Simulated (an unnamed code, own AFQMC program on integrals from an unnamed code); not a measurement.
**AlGeH₄ (quartet): quantum Monte Carlo beside coupled cluster, 6-31G**

How near does AFQMC come to the top of the ladder for AlGeH₄ (quartet)?

Computed with the unnamed code, Gaussian basis, and an in-house AFQMC program on its integrals; all values are calculated. Level: 6-31G, frozen cores.

To be run: PBE (unrestricted); CCSD(T) on UHF; r2SCAN (unrestricted); PBE0 (unrestricted); B3LYP (unrestricted); CCSDT(Q) on UHF; wB97M-V (unrestricted); B2PLYP (unrestricted); CCSD(T) on UHF; CCSD(T) on UHF; PBE (unrestricted); r2SCAN (unrestricted); PBE0 (unrestricted); B3LYP (unrestricted); wB97M-V (unrestricted); B2PLYP (unrestricted); Phaseless AFQMC, CISD trial on UHF; Phaseless AFQMC, single-determinant trial on UHF; Free-projection AFQMC, CISD trial on UHF.

1 further run of the same task is left out (it didn't finish).

## (1) The system

The geometry is a PBE0/def2-TZVP stationary point (not a proven minimum) of the parent state, kept for this charge and spin. No spin-orbit coupling is included. The filled d shell of Ge may be among the frozen orbitals whatever the setting's name suggests; the logs give the count.

6 atoms, charge 0, spin multiplicity 4.

Atoms are counted from 1 here; the program's logs count them from 0.

Bond lengths: Ge1–Al2 2.663 Å, Ge1–H3 1.726 Å, Ge1–H4 1.726 Å, Al2–H3 1.762 Å, Al2–H4 1.762 Å, Al2–H5 1.582 Å, Al2–H6 1.582 Å. Angles: Al2–Ge1–H3 40.7°, Al2–Ge1–H4 40.7°, H3–Ge1–H4 81.4°, Ge1–Al2–H3 39.7°, Ge1–Al2–H4 39.7°, Ge1–Al2–H5 117.5°, Ge1–Al2–H6 117.5°, H3–Al2–H4 79.5°, H3–Al2–H5 110.8°, H3–Al2–H6 110.8°, H4–Al2–H5 110.8°, H4–Al2–H6 110.8°, H5–Al2–H6 124.9°, Ge1–H3–Al2 99.6°, Ge1–H4–Al2 99.6°.

Coordinates:

```
Ge    0.0000    0.0000    0.7847
Al    0.0000    0.0000   -1.8784
H    -1.1260    0.0000   -0.5236
H     1.1260    0.0000   -0.5236
H     0.0000   -1.4027   -2.6096
H     0.0000    1.4027   -2.6096
```

## (2) PBE (unrestricted)

in.yaml reads:

```yaml
crystal:
  periodic: [false, false, false]
  atoms:
    - {symbol: Ge, position_ang: [0.000000, 0.000000, 0.784674]}
    - {symbol: Al, position_ang: [0.000000, 0.000000, -1.878421]}
    - {symbol: H, position_ang: [-1.125990, -0.000002, -0.523581]}
    - {symbol: H, position_ang: [1.125990, 0.000002, -0.523581]}
    - {symbol: H, position_ang: [0.000002, -1.402706, -2.609571]}
    - {symbol: H, position_ang: [-0.000002, 1.402706, -2.609571]}
basis:
  gaussian: {orbitals: 6-31G}
magnetization: {spin_polarized: true, initial_magnetization: 3}
hamiltonian: {xc: {name: PBE}}
output: {orbitals: {seedname: orbitals}}
```

Run with:

```console
$ dft run in.yaml --threads 1 --pin off --events-out ev --progress --plain --max-ram 8192MiB --backend cpu
```

Standard output:

```text
Functional definition: PBE
  name "PBE"
  cite "Perdew, Burke & Ernzerhof, Phys. Rev. Lett. 77, 3865 (1996) doi:10.1103/PhysRevLett.77.3865"
  parent pbe
  parameter kappa = 0.804
  parameter beta = 0.06672455060314922
  exchange = pbe_x(kappa = kappa, mu = beta*pi^2/3)
  correlation = pbe_c(beta = beta)
516 factors; integrals over basis functions are off by at most 3.5e-4 eV
mean field evaluation 1: about -63150.5351 eV, gradient 1.1e1 eV
mean field evaluation 2: about -63144.6851 eV, gradient 2.3e1 eV
mean field evaluation 4: about -63151.3237 eV, gradient 2.0e0 eV
mean field evaluation 8: about -63151.3682 eV, gradient 2.4e-2 eV
mean field evaluation 16: about -63148.0576 eV, gradient 1.2e1 eV
mean field evaluation 32: about -63148.4454 eV, gradient 3.9e-4 eV
mean field evaluation 64: about -63151.2398 eV, gradient 2.9e0 eV
mean field -63151.36822438 eV, -2320.7699767112 hartree, gradient 8.0e-5 eV, S^2 3.752504; 7 other end points of the search recorded, 0 dependent functions left out
reference -63151.36827130 eV, -2320.7699784355 hartree; 26, 23 occupied and 24, 27 virtual orbitals, 516 factors
Total energy: -63151.36827130 eV, -2320.7699784355 hartree
```

Wall time 4.8 s (1 thread of AMD EPYC 7R13 (Zen 3), shared host); peak memory 1.6 GiB.

From the report: ⟨S²⟩ of the determinant 3.753 (pure quartet: 3.75).

## (3) CCSD(T) on UHF

in.yaml, as its differences from that of step 2:

```diff
@@ -12,3 +12,2 @@
 magnetization: {spin_polarized: true, initial_magnetization: 3}
-hamiltonian: {xc: {name: PBE}}
-output: {orbitals: {seedname: orbitals}}
+correlation: {method: ccsd_t, electrons: outside_noble_gas, hamiltonian_folder: ham}
```

Run with:

```console
$ dft run in.yaml --threads 1 --pin off --events-out ev --progress --plain --max-ram 24576MiB --backend cuda --devices 0, --max-vram 18GiB
```

Standard output, cut to the lines that bear on the results:

```text
Functional definition: HF
  name "HF"
  cite "Fock, Z. Phys. 61, 126 (1930) doi:10.1007/BF01340294"
  parent pbe
[...]
516 factors; integrals over basis functions are off by at most 3.5e-4 eV
[...]
mean field -63104.19261321 eV, -2319.0363049774 hartree, gradient 4.0e-6 eV, S^2 3.760587; 5 other end points of the search recorded, 0 dependent functions left out
determinant -63104.19261321 eV, -2319.0363049774 hartree, with singles and doubles -63107.05357998 eV, -2319.1414435668 hartree
determinant -63102.50139711 eV, -2318.9741539322 hartree, with singles and doubles -63105.36549133 eV, -2319.0794074534 hartree
determinant -63101.65511531 eV, -2318.9430536497 hartree, with singles and doubles -63104.95008780 eV, -2319.0641416552 hartree
determinant -63101.05113977 eV, -2318.9208579579 hartree, with singles and doubles -63104.20451126 eV, -2319.0367422226 hartree
19 core orbitals not correlated: weight in the atoms' cores, before any rotation towards them, 0.999 or more for the frozen orbitals, at most 0.001 for the correlated occupied ones
reference -63104.19261321 eV, -2319.0363049774 hartree; 7, 4 occupied and 24, 27 virtual orbitals, 516 factors
second order -2.05069882 eV of doubles, -0.00000000 eV of singles
cycle   1  -2.86093304 eV  change    3.4e-5 eV  update   9.4e-4
[...]
cycle   8  -2.86132605 eV  change    1.6e-6 eV  update   1.6e-6
perturbative correction -0.06967430 eV, -0.0025604831 hartree
Total energy: -63107.12361356 eV, -2319.1440172534 hartree
```

It took 8 s on 1 × NVIDIA H100 80GB HBM3 with 1 thread of AMD EPYC 7R13 (Zen 3), shared host; peak host memory 1.6 GiB.

From the report: ⟨S²⟩ of the determinant 3.761 (pure quartet: 3.75); correlation -2.9310 eV; T1 0.027; largest double amplitude 0.04.

This run also writes the integrals to the folder ham.

## (4) r2SCAN (unrestricted)

in.yaml, as its differences from that of step 3:

```diff
@@ -12,2 +12,2 @@
 magnetization: {spin_polarized: true, initial_magnetization: 3}
-correlation: {method: ccsd_t, electrons: outside_noble_gas, hamiltonian_folder: ham}
+hamiltonian: {xc: {name: r2SCAN}}
```

Run with:

```console
$ dft run in.yaml --threads 1 --pin off --events-out ev --progress --plain --max-ram 8192MiB --backend cpu
```

Standard output, cut to the lines that bear on the results:

```text
Functional definition: r2SCAN
  name "r2SCAN"
  cite "Furness, Kaplan, Ning, Perdew & Sun, J. Phys. Chem. Lett. 11, 8208 (2020) doi:10.1021/acs.jpclett.0c02405"
  cite "Furness, Kaplan, Ning, Perdew & Sun, J. Phys. Chem. Lett. 11, 9248 (2020) doi:10.1021/acs.jpclett.0c03077"
  parent r2scan
[...]
516 factors; integrals over basis functions are off by at most 3.5e-4 eV
[...]
mean field -63162.73957846 eV, -2321.1878662658 hartree, gradient 1.2e-5 eV, S^2 3.755629; 3 other end points of the search recorded, 0 dependent functions left out
reference -63162.73959696 eV, -2321.1878669459 hartree; 26, 23 occupied and 24, 27 virtual orbitals, 516 factors
Total energy: -63162.73959696 eV, -2321.1878669459 hartree
```

Run time: 5.5 s. Hardware: 1 thread of AMD EPYC 7R13 (Zen 3), shared host; peak memory 1.6 GiB.

From the report: ⟨S²⟩ of the determinant 3.756 (pure quartet: 3.75).

## (5) PBE0 (unrestricted)

in.yaml, as its differences from that of step 4:

```diff
@@ -12,2 +12,3 @@
 magnetization: {spin_polarized: true, initial_magnetization: 3}
-hamiltonian: {xc: {name: r2SCAN}}
+hamiltonian: {xc: {name: PBE0}}
+output: {orbitals: {seedname: orbitals}}
```

Launched as before.

Standard output:

```text
Functional definition: PBE0
  name "PBE0"
  cite "Adamo & Barone, J. Chem. Phys. 110, 6158 (1999) doi:10.1063/1.478522"
  cite "Perdew, Burke & Ernzerhof, Phys. Rev. Lett. 77, 3865 (1996) doi:10.1103/PhysRevLett.77.3865"
  parent pbe
  parameter a = 0.25
  parameter kappa = 0.804
  parameter beta = 0.06672455060314922
  exchange = (1 - a)*pbe_x(kappa = kappa, mu = beta*pi^2/3) + a*exact_x
  correlation = pbe_c(beta = beta)
516 factors; integrals over basis functions are off by at most 3.5e-4 eV
mean field evaluation 1: about -63153.1039 eV, gradient 7.2e0 eV
mean field evaluation 2: about -63153.1272 eV, gradient 7.7e0 eV
mean field evaluation 4: about -63153.5817 eV, gradient 3.1e-1 eV
mean field evaluation 8: about -63153.6148 eV, gradient 3.9e-2 eV
mean field evaluation 16: about -63153.6148 eV, gradient 6.9e-5 eV
mean field -63153.61480293 eV, -2320.8525369500 hartree, gradient 6.7e-5 eV, S^2 3.754102; 0 other end points of the search recorded, 0 dependent functions left out
reference -63153.61483763 eV, -2320.8525382255 hartree; 26, 23 occupied and 24, 27 virtual orbitals, 516 factors
Total energy: -63153.61483763 eV, -2320.8525382255 hartree
```

Wall time 1.9 s (1 thread of AMD EPYC 7R13 (Zen 3), shared host); peak memory 1.6 GiB.

From the report: ⟨S²⟩ of the determinant 3.754 (pure quartet: 3.75).

## (6) B3LYP (unrestricted)

in.yaml, as its differences from that of step 5:

```diff
@@ -12,3 +12,2 @@
 magnetization: {spin_polarized: true, initial_magnetization: 3}
-hamiltonian: {xc: {name: PBE0}}
-output: {orbitals: {seedname: orbitals}}
+hamiltonian: {xc: {name: B3LYP}}
```

Same command.

Standard output, cut to the lines that bear on the results:

```text
Functional definition: B3LYP
  name "B3LYP"
  cite "Stephens, Devlin, Chabalowski & Frisch, J. Phys. Chem. 98, 11623 (1994) doi:10.1021/j100096a001"
  cite "Becke, Phys. Rev. A 38, 3098 (1988) doi:10.1103/PhysRevA.38.3098"
  cite "Lee, Yang & Parr, Phys. Rev. B 37, 785 (1988) doi:10.1103/PhysRevB.37.785"
  cite "Vosko, Wilk & Nusair, Can. J. Phys. 58, 1200 (1980) doi:10.1139/p80-159"
[...]
516 factors; integrals over basis functions are off by at most 3.5e-4 eV
[...]
mean field -63165.76083319 eV, -2321.2988953292 hartree, gradient 5.3e-5 eV, S^2 3.752613; 1 other end points of the search recorded, 0 dependent functions left out
reference -63165.76107224 eV, -2321.2989041143 hartree; 26, 23 occupied and 24, 27 virtual orbitals, 516 factors
Total energy: -63165.76107224 eV, -2321.2989041143 hartree
```

Run time: 2.1 s. Hardware: 1 thread of AMD EPYC 7R13 (Zen 3), shared host; peak memory 1.6 GiB.

From the report: ⟨S²⟩ of the determinant 3.753 (pure quartet: 3.75).

## (7) CCSDT(Q) on UHF

in.yaml, as its differences from that of step 6:

```diff
@@ -12,2 +12,2 @@
 magnetization: {spin_polarized: true, initial_magnetization: 3}
-hamiltonian: {xc: {name: B3LYP}}
+correlation: {method: ccsdt_q, electrons: outside_noble_gas}
```

Run with:

```console
$ dft run in.yaml --threads 1 --pin off --events-out ev --progress --plain --max-ram 24576MiB --backend cuda --devices 0, --max-vram 18GiB
```

Standard output, cut to the lines that bear on the results:

```text
Functional definition: HF
  name "HF"
  cite "Fock, Z. Phys. 61, 126 (1930) doi:10.1007/BF01340294"
  parent pbe
[...]
938 factors; integrals over basis functions are off by at most 1.0e-7 eV
[...]
mean field -63104.19313767 eV, -2319.0363242510 hartree, gradient 2.0e-6 eV, S^2 3.760584; 5 other end points of the search recorded, 0 dependent functions left out
determinant -63104.19313767 eV, -2319.0363242510 hartree, with singles and doubles -63107.05407165 eV, -2319.1414616356 hartree
determinant -63102.50192769 eV, -2318.9741734307 hartree, with singles and doubles -63105.36598795 eV, -2319.0794257036 hartree
determinant -63101.65553935 eV, -2318.9430692327 hartree, with singles and doubles -63104.95052872 eV, -2319.0641578588 hartree
determinant -63101.05165571 eV, -2318.9208769184 hartree, with singles and doubles -63104.20505129 eV, -2319.0367620685 hartree
19 core orbitals not correlated: weight in the atoms' cores, before any rotation towards them, 0.999 or more for the frozen orbitals, at most 0.001 for the correlated occupied ones
reference -63104.19313767 eV, -2319.0363242510 hartree; 7, 4 occupied and 24, 27 virtual orbitals, 938 factors
second order -2.05069687 eV of doubles, -0.00000000 eV of singles
cycle   1  -2.54658968 eV  change   -5.0e-1 eV  update   7.5e-2
[...]
cycle  17  -2.96096647 eV  change    6.1e-7 eV  update   7.2e-7
perturbative correction -0.00339574 eV, -0.0001247913 hartree
Total energy: -63107.15749988 eV, -2319.1452625530 hartree
```

Wall time 9 s (1 × NVIDIA H100 80GB HBM3 with 1 thread of AMD EPYC 7R13 (Zen 3), shared host); peak host memory 1.6 GiB.

From the report: ⟨S²⟩ of the determinant 3.761 (pure quartet: 3.75); correlation -2.9644 eV; T1 0.031; largest double amplitude 0.05.

## (8) wB97M-V (unrestricted)

in.yaml, as its differences from that of step 7:

```diff
@@ -12,2 +12,3 @@
 magnetization: {spin_polarized: true, initial_magnetization: 3}
-correlation: {method: ccsdt_q, electrons: outside_noble_gas}
+hamiltonian: {xc: {name: wB97M-V}}
+output: {orbitals: {seedname: orbitals}}
```

Run with:

```console
$ dft run in.yaml --threads 1 --pin off --events-out ev --progress --plain --max-ram 8192MiB --backend cpu
```

Standard output, cut to the lines that bear on the results:

```text
Functional definition: wB97M-V
  name "wB97M-V"
  cite "Mardirossian & Head-Gordon, J. Chem. Phys. 144, 214110 (2016) doi:10.1063/1.4952647"
  cite "Becke, J. Chem. Phys. 107, 8554 (1997) doi:10.1063/1.475007"
  cite "Vydrov & Van Voorhis, J. Chem. Phys. 133, 244103 (2010) doi:10.1063/1.3521275"
  # Of w^i u^j: cxij and so on, Table III.
[...]
  gx(w, u) = 1 - cx + cx01*u + cx10*w
  gss(w, u) = css00 + css04*u^4 + css10*w + css20*w^2 + css43*w^4*u^3
  gos(w, u) = cos00 + cos10*w + (cos20 + cos21*u)*w^2 + (cos60 + cos61*u)*w^6
[...]
      + integral(e_c_pw_mod_opposite_spin*gos(b97_w_opposite, b97_u_opposite)) + vv10(b, c)
516 factors; integrals over basis functions are off by at most 3.5e-4 eV
185 factors; integrals over basis functions are off by at most 9.6e-6 eV
[...]
mean field -63159.62327985 eV, -2321.0733444042 hartree, gradient 5.0e-5 eV, S^2 3.753640; 1 other end points of the search recorded, 0 dependent functions left out
reference -63159.62332930 eV, -2321.0733462215 hartree; 26, 23 occupied and 24, 27 virtual orbitals, 516 factors
Total energy: -63159.62332930 eV, -2321.0733462215 hartree
```

Run time: 8 s. Hardware: 1 thread of AMD EPYC 7R13 (Zen 3), shared host; peak memory 1.6 GiB.

From the report: ⟨S²⟩ of the determinant 3.754 (pure quartet: 3.75).

## (9) B2PLYP (unrestricted)

in.yaml, as its differences from that of step 8:

```diff
@@ -12,3 +12,3 @@
 magnetization: {spin_polarized: true, initial_magnetization: 3}
-hamiltonian: {xc: {name: wB97M-V}}
-output: {orbitals: {seedname: orbitals}}
+hamiltonian: {xc: {name: B2PLYP}}
+correlation: {electrons: outside_noble_gas}
```

Same command.

Standard output, cut to the lines that bear on the results:

```text
Functional definition: B2PLYP
  name "B2PLYP"
  cite "Grimme, J. Chem. Phys. 124, 034108 (2006) doi:10.1063/1.2148954"
  cite "Becke, Phys. Rev. A 38, 3098 (1988) doi:10.1103/PhysRevA.38.3098"
  cite "Lee, Yang & Parr, Phys. Rev. B 37, 785 (1988) doi:10.1103/PhysRevB.37.785"
[...]
516 factors; integrals over basis functions are off by at most 3.5e-4 eV
[...]
mean field -63147.47204584 eV, -2320.6267947906 hartree, gradient 1.8e-6 eV, S^2 3.755131; 2 other end points of the search recorded, 0 dependent functions left out
19 core orbitals not correlated: weight in the atoms' cores, before any rotation towards them, 0.998 or more for the frozen orbitals, at most 0.001 for the correlated occupied ones
reference -63147.47219440 eV, -2320.6268002501 hartree; 7, 4 occupied and 24, 27 virtual orbitals, 516 factors
second order -2.90047531 eV of doubles, -0.00000000 eV of singles
Total energy: -63148.25532273 eV, -2320.6555796855 hartree
```

Run time: 2.2 s. Hardware: 1 thread of AMD EPYC 7R13 (Zen 3), shared host; peak memory 1.6 GiB.

From the report: ⟨S²⟩ of the determinant 3.755 (pure quartet: 3.75).

## (10) CCSD(T) on UHF

in.yaml, as its differences from that of step 9:

```diff
@@ -10,5 +10,4 @@
 basis:
-  gaussian: {orbitals: 6-31G}
+  gaussian: {orbitals: def2-TZVPP}
 magnetization: {spin_polarized: true, initial_magnetization: 3}
-hamiltonian: {xc: {name: B2PLYP}}
-correlation: {electrons: outside_noble_gas}
+correlation: {method: ccsd_t, electrons: outside_noble_gas}
```

Run with:

```console
$ dft run in.yaml --threads 1 --pin off --events-out ev --progress --plain --max-ram 24576MiB --backend cuda --devices 0, --max-vram 18GiB
```

Standard output, cut to the lines that bear on the results:

```text
Functional definition: HF
  name "HF"
  cite "Fock, Z. Phys. 61, 126 (1930) doi:10.1007/BF01340294"
  parent pbe
[...]
875 factors; integrals over basis functions are off by at most 1.2e-3 eV
[...]
mean field -63115.27168804 eV, -2319.4434534678 hartree, gradient 3.1e-6 eV, S^2 3.765116; 6 other end points of the search recorded, 0 dependent functions left out
determinant -63115.27168804 eV, -2319.4434534678 hartree, with singles and doubles -63121.15670033 eV, -2319.6597236805 hartree
determinant -63113.54575743 eV, -2319.3800266876 hartree, with singles and doubles -63119.55195677 eV, -2319.6007504422 hartree
determinant -63112.80387233 eV, -2319.3527629130 hartree, with singles and doubles -63119.32028430 eV, -2319.5922366360 hartree
determinant -63112.49677236 eV, -2319.3414771974 hartree, with singles and doubles -63118.76153014 eV, -2319.5717027994 hartree
19 core orbitals not correlated: weight in the atoms' cores, before any rotation towards them, 1.000 or more for the frozen orbitals, at most 0.000 for the correlated occupied ones
reference -63115.27168804 eV, -2319.4434534678 hartree; 7, 4 occupied and 120, 123 virtual orbitals, 875 factors
second order -4.66742332 eV of doubles, -0.00000000 eV of singles
cycle   1  -5.72595874 eV  change   -4.5e-1 eV  update   2.4e-2
[...]
cycle  10  -5.75137310 eV  change    6.8e-6 eV  update   9.7e-6
perturbative correction -0.20373003 eV, -0.0074869404 hartree
Total energy: -63121.22679117 eV, -2319.6622994712 hartree
```

It took 12 s on 1 × NVIDIA H100 80GB HBM3 with 1 thread of AMD EPYC 7R13 (Zen 3), shared host; peak host memory 1.6 GiB.

From the report: ⟨S²⟩ of the determinant 3.765 (pure quartet: 3.75); correlation -5.9551 eV; T1 0.032; largest double amplitude 0.05.

## (11) CCSD(T) on UHF

in.yaml, as its differences from that of step 10:

```diff
@@ -10,3 +10,3 @@
 basis:
-  gaussian: {orbitals: def2-TZVPP}
+  gaussian: {orbitals: "def2-QZVPP.json"}
 magnetization: {spin_polarized: true, initial_magnetization: 3}
```

Launched as before.

Standard output, cut to the lines that bear on the results:

```text
Functional definition: HF
  name "HF"
  cite "Fock, Z. Phys. 61, 126 (1930) doi:10.1007/BF01340294"
  parent pbe
[...]
1707 factors; integrals over basis functions are off by at most 8.0e-4 eV
[...]
mean field -63116.63771213 eV, -2319.4936539271 hartree, gradient 2.7e-6 eV, S^2 3.765523; 6 other end points of the search recorded, 0 dependent functions left out
determinant -63116.63771213 eV, -2319.4936539271 hartree, with singles and doubles -63122.84436833 eV, -2319.7217443354 hartree
determinant -63114.96576500 eV, -2319.4322110034 hartree, with singles and doubles -63121.29285515 eV, -2319.6647272778 hartree
determinant -63114.18172010 eV, -2319.4033978847 hartree, with singles and doubles -63121.04646475 eV, -2319.6556725976 hartree
determinant -63113.87720780 eV, -2319.3922072641 hartree, with singles and doubles -63120.47973058 eV, -2319.6348455009 hartree
determinant -63113.17405507 eV, -2319.3663668780 hartree, with singles and doubles -63119.66995315 eV, -2319.6050867293 hartree
19 core orbitals not correlated: weight in the atoms' cores, before any rotation towards them, 1.000 or more for the frozen orbitals, at most 0.000 for the correlated occupied ones
reference -63116.63771213 eV, -2319.4936539271 hartree; 7, 4 occupied and 253, 256 virtual orbitals, 1707 factors
second order -4.97482639 eV of doubles, -0.00000000 eV of singles
cycle   1  -5.95241683 eV  change   -5.6e-1 eV  update   2.7e-2
[...]
cycle  10  -5.98791709 eV  change    1.0e-5 eV  update   1.2e-5
perturbative correction -0.22703966 eV, -0.0083435537 hartree
Total energy: -63122.85266888 eV, -2319.7220493750 hartree
```

Run time: 16 s. Hardware: 1 × NVIDIA H100 80GB HBM3 with 1 thread of AMD EPYC 7R13 (Zen 3), shared host; peak host memory 1.6 GiB.

From the report: ⟨S²⟩ of the determinant 3.766 (pure quartet: 3.75); correlation -6.2150 eV; T1 0.033; largest double amplitude 0.04.

## (12) PBE (unrestricted)

in.yaml, as its differences from that of step 11:

```diff
@@ -10,4 +10,5 @@
 basis:
-  gaussian: {orbitals: "def2-QZVPP.json"}
+  gaussian: {orbitals: def2-TZVP}
 magnetization: {spin_polarized: true, initial_magnetization: 3}
-correlation: {method: ccsd_t, electrons: outside_noble_gas}
+hamiltonian: {xc: {name: PBE}}
+output: {orbitals: {seedname: orbitals}}
```

Run with:

```console
$ dft run in.yaml --threads 1 --pin off --events-out ev --progress --plain --max-ram 8192MiB --backend cpu
```

Standard output, cut to the lines that bear on the results:

```text
Functional definition: PBE
  name "PBE"
  cite "Perdew, Burke & Ernzerhof, Phys. Rev. Lett. 77, 3865 (1996) doi:10.1103/PhysRevLett.77.3865"
  parent pbe
[...]
793 factors; their error is unknown
[...]
mean field -63162.54519675 eV, -2321.1807228697 hartree, gradient 1.7e-5 eV, S^2 3.753262; 10 other end points of the search recorded, 0 dependent functions left out
reference -63162.54523902 eV, -2321.1807244231 hartree; 26, 23 occupied and 83, 86 virtual orbitals, 793 factors
Total energy: -63162.54523902 eV, -2321.1807244231 hartree
```

Run time: 15 s. Hardware: 1 thread of AMD EPYC 7R13 (Zen 3), shared host; peak memory 1.6 GiB.

From the report: ⟨S²⟩ of the determinant 3.753 (pure quartet: 3.75).

[end of part 1 of 2]
